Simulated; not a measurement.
What does this script print? It uses the program's Python interface.

`alfe3c.xyz`
```text
5
Lattice="3.78977536 0.0 0.0 0.0 3.78977536 0.0 0.0 0.0 3.78977536" Properties=species:S:1:pos:R:3:initial_magmoms:R:1 pbc="T T T"
Al    0.00000000    0.00000000    0.00000000  0.00
Fe    0.00000000    1.89488768    1.89488768  4.50
Fe    1.89488768    1.89488768    0.00000000  4.50
Fe    1.89488768    0.00000000    1.89488768  4.50
C     1.89488768    1.89488768    1.89488768  0.00
```

`alfe3c_bands.py`
```python
# -*- coding: utf-8 -*-
'''Band structure of AlFe3C.'''

import dft
import numpy as np

structure = dft.Crystal.from_extxyz('alfe3c.xyz')

# high-symmetry points in fractions of the reciprocal vectors
path = [
    ('G', (0.0, 0.0, 0.0)),
    ('X', (0.0, 0.5, 0.0)),
    ('M', (0.5, 0.5, 0.0)),
    ('G', (0.0, 0.0, 0.0)),
    ('R', (0.5, 0.5, 0.5)),
    ('X', (0.0, 0.5, 0.0)),
]
calculation = structure.calculation()
calculation = calculation.spin('collinear').functional('pbe')
calculation = calculation.basis(470).occupations(dft.OccupationsMethod.METHFESSEL_PAXTON, width=0.15)
calculation = calculation.kpoints(7, 7, 7)
calculation = calculation.band_structure([point for _, point in path], intervals=6)
def show(event):
    row = event['data']
    if event['event'] == 'scf_iter' and row.get('free_energy_ev') is not None:
        print(f'  iteration {row["iter"]:3d}  F = {row["free_energy_ev"]:.6f} eV  residual {row["dr2_ev"]:.2e}')


outcome = calculation.session().plan().execute(on_event=show)
summary = outcome.report

energy = summary['free_energy_ev']
print('AlFe3C: {:.6f} eV = {:.6f} Ry = {:.6f} Ha'.format(energy, energy / 13.605693, energy / 27.211386))
print('Fermi level {:.4f} eV, {} k-points, {} symmetry operations'.format(summary['fermi_energy_ev'], summary['n_kpoints'], summary['n_symmetry_ops']))

bands = outcome.band_structure()
fermi = bands.fermi_energy_ev
for spin, channel in enumerate(bands.channels):
    print('channel', spin, '- levels within 4 eV of the Fermi level')
    for i, (label, _) in enumerate(path):
        levels = channel.eigenvalues_ev[i * 6] - fermi
        print(f'  {label:3s}', ' '.join(f'{e:7.3f}' for e in levels if abs(e) < 4))
```

```console
$ python alfe3c_bands.py
DeckWarning: where an SCF of this run starts from atoms to list the orders of its open shells, Fe (sites 1, 2, 3, from 0) starts with 4.00 μB on its 3d shell, in the place of the 4.50 μB that the [...]
  iteration  15  F = -14230.712850 eV  residual 9.24e-09
AlFe3C: -14230.712850 eV = -1045.938112 Ry = -522.969056 Ha
Fermi level 15.5436 eV, 20 k-points, 48 symmetry operations
channel 0 - levels within 4 eV of the Fermi level
  G    -3.693  -3.693  -3.693  -3.474  -3.474  -3.416  -3.416  -3.416  -1.557  -1.557  -1.557  -1.080  -1.080  -0.203  -0.203  -0.203  -0.165   3.323   3.323   3.323   3.543
  X    -3.367  -3.307  -3.307  -2.437  -1.930  -1.712  -1.441  -1.441  -1.145  -0.832  -0.202   0.710   0.710   3.299   3.857
  M    -3.661  -3.661  -3.260  -2.351  -2.351  -2.041  -2.041  -1.387  -1.333  -1.174  -1.131  -0.800   0.330   0.330   1.957
  G    -3.693  -3.693  -3.693  -3.474  -3.474  -3.416  -3.416  -3.416  -1.557  -1.557  -1.557  -1.080  -1.080  -0.203  -0.203  -0.203  -0.165   3.323   3.323   3.323   3.543
  R    -2.257  -2.257  -2.257  -2.238  -2.238  -2.238  -2.124  -2.124  -2.124  -1.228  -1.228  -0.291  -0.291  -0.291   2.077   2.077   2.077   2.298
  X    -3.367  -3.307  -3.307  -2.437  -1.930  -1.712  -1.441  -1.441  -1.145  -0.832  -0.202   0.710   0.710   3.299   3.857
channel 1 - levels within 4 eV of the Fermi level
  G    -3.500  -3.500  -3.500  -2.826  -2.826  -2.751  -2.751  -2.751  -0.271  -0.271  -0.116  -0.116  -0.116   1.006   1.081   1.081   1.081   3.152   3.152   3.152
  X    -2.474  -2.474  -2.409  -1.679  -0.809  -0.534  -0.342  -0.134  -0.134   0.226   1.083   1.536   1.536   3.580
  M    -3.327  -3.327  -2.253  -1.394  -1.394  -1.078  -1.078  -0.787  -0.280   0.025   0.451   0.452   1.444   1.444   2.654
  G    -3.500  -3.500  -3.500  -2.826  -2.826  -2.751  -2.751  -2.751  -0.271  -0.271  -0.116  -0.116  -0.116   1.006   1.081   1.081   1.081   3.152   3.152   3.152
  R    -2.322  -2.322  -2.322  -1.538  -1.538  -1.538  -1.074  -1.074  -1.074   0.321   0.321   0.931   0.931   0.931   2.972   2.972   2.972   3.261
  X    -2.474  -2.474  -2.409  -1.679  -0.809  -0.534  -0.342  -0.134  -0.134   0.226   1.083   1.536   1.536   3.580
```
(Warnings from the package without file and line, shortened.)

Total energies depend on the potentials; only differences at equal settings carry meaning. A total without «per atom» is that of the cell as typed. The mesh is modest for a metal, so energies can be off by several to tens of meV an atom and pressures by half a GPa or more; differences at equal mesh fare better. Only differences from the Fermi energy are physical; the zero of the scale is a convention. This cell is a computed structure, which may not be the phase found in nature. Levels are Kohn-Sham eigenvalues on this mesh. Cost: of the order of 20 core-seconds.

(A comment or docstring line of the script was reworded after the run, the code is as it ran; lines on the test bed's own set-up are left out of the output.)
